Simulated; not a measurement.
# Na4Be3Sb: a trial structure relaxed, part 4 of 4

Where does this trial cell of Na4Be3Sb go when cell and atoms are let free?

DFT PBE, scalar-relativistic, plane waves, PAW. The steps go on from the part before.

## 5. A run with other settings

The input, input.yaml:

```yaml
crystal:
  lattice:
    - [4.1839781161, 0.0, 0.0]
    - [0.0, 4.1839781161, 0.0]
    - [0.0, 0.0, 10.3625429557]
  atoms:
    - { symbol: Na, position: [0.0, 0.5, 0.2078292924] }
    - { symbol: Na, position: [0.0, 0.5, 0.7921707076] }
    - { symbol: Na, position: [0.5, 0.0, 0.2078292924] }
    - { symbol: Na, position: [0.5, 0.0, 0.7921707076] }
    - { symbol: Be, position: [0.5, 0.5, 0.4029063541] }
    - { symbol: Be, position: [0.5, 0.5, 0.5970936459] }
    - { symbol: Be, position: [0.0, 0.0, 0.0] }
    - { symbol: Sb, position: [0.0, 0.0, 0.5] }
basis:
  ecutwfc: 420
kpoints:
  mp_grid: { grid: [10, 10, 4] }
hamiltonian:
  xc: pbe
scf:
  occupations: { method: gaussian, width: 2.0 }
  max_iter: 75
output:
  forces: true
  eigenvalues: true
  stress: true
```

Command:

```bash
dft run input.yaml --threads 1 --pin off --max-ram 2048MiB --backend cpu --events-out ev --progress --plain --runs-dir out
```

Standard output, cut to the lines that bear on the results:

```text
Warning: RAYON_NUM_THREADS=1 ignored (pool sized by the plan → 1); use --threads N
band count auto-derived: 50 (N_el = 57.0; filled up to band 29; 37 by the electrons, moments and atoms)
[...]
Pseudopotentials: kind: paw
Pseudopotential: Na, paw, valence charge 9, recommended cutoff 420 eV (normal), Na.paw
Pseudopotential: Be, paw, valence charge 2, recommended cutoff 420 eV (normal), Be.paw
[...]
  atom   5  Be    -0.00000000     0.00000000    -0.03969922
  atom   6  Be     0.00000000     0.00000000     0.03969922
  atom   7  Be     0.00000000     0.00000000     0.00000000
  atom   8  Sb     0.00000000     0.00000000     0.00000000
[...]
--- Stress (GPa, compression-positive) ---
        1.969580       0.000000       0.000000
        0.000000       1.969580       0.000000
        0.000000       0.000000       1.277105
  P = ⅓ Tr σ = 1.7388 GPa (17.388 kbar)
--- Band table (eV; the first three rows and the last of 63) ---
[...]
```

Run time: 21 s. Hardware: 1 thread of AMD EPYC 7B13 (Zen 3), shared host; peak memory 0.72 GiB.

## 6. A look at that input

The run converged and reported no error. Convergence says nothing about whether the input makes sense.

Look at the input: scf.occupations.width is 2.0. Occupations are smeared over electronvolts, wider than many features of the bands.

The way back: set scf.occupations.width to 0.1.

```
    run     ending         energy change  pressure (GPa)  gap (eV)  force (eV/Å)  cycles     time
 step 4  converged                     0             0.0      0.00          0.00       -  1.8 min
altered  converged  -32.8 meV/atom (σ→0)             1.7      0.00          0.12       8     21 s
```

Changing the smearing moves the energy by -32.8 meV/atom (σ→0 values), and the pressure goes from 0.0 to 1.7 GPa and the largest force goes from 0.00 to 0.12 eV/Å.

## 7. Results

What follows sums up all 4 parts. Changes of volume or cell count from the first structure of part 1.

| quantity | value |
| --- | --- |
| symmetry at the end (tolerance 0.05 Å) | space group P4/mmm (No. 123) |
| conventional cell | a = 4.184 Å, b = 4.184 Å, c = 10.363 Å, α = 90.00°, β = 90.00°, γ = 90.00° |
| volume | 22.68 Å³/atom |
| energy over the elements | +0.72 eV/atom |
| gap on the mesh | none (metal) |

In words: The space group P4/mmm (No. 123) is kept, and the volume per atom grows by 35.4 % from the first guess. With a positive formation energy it can't be a ground state. No finished test with a distortion of lower symmetry is shown, so the end may be a saddle point. The runs treat Sb without spin-orbit coupling.
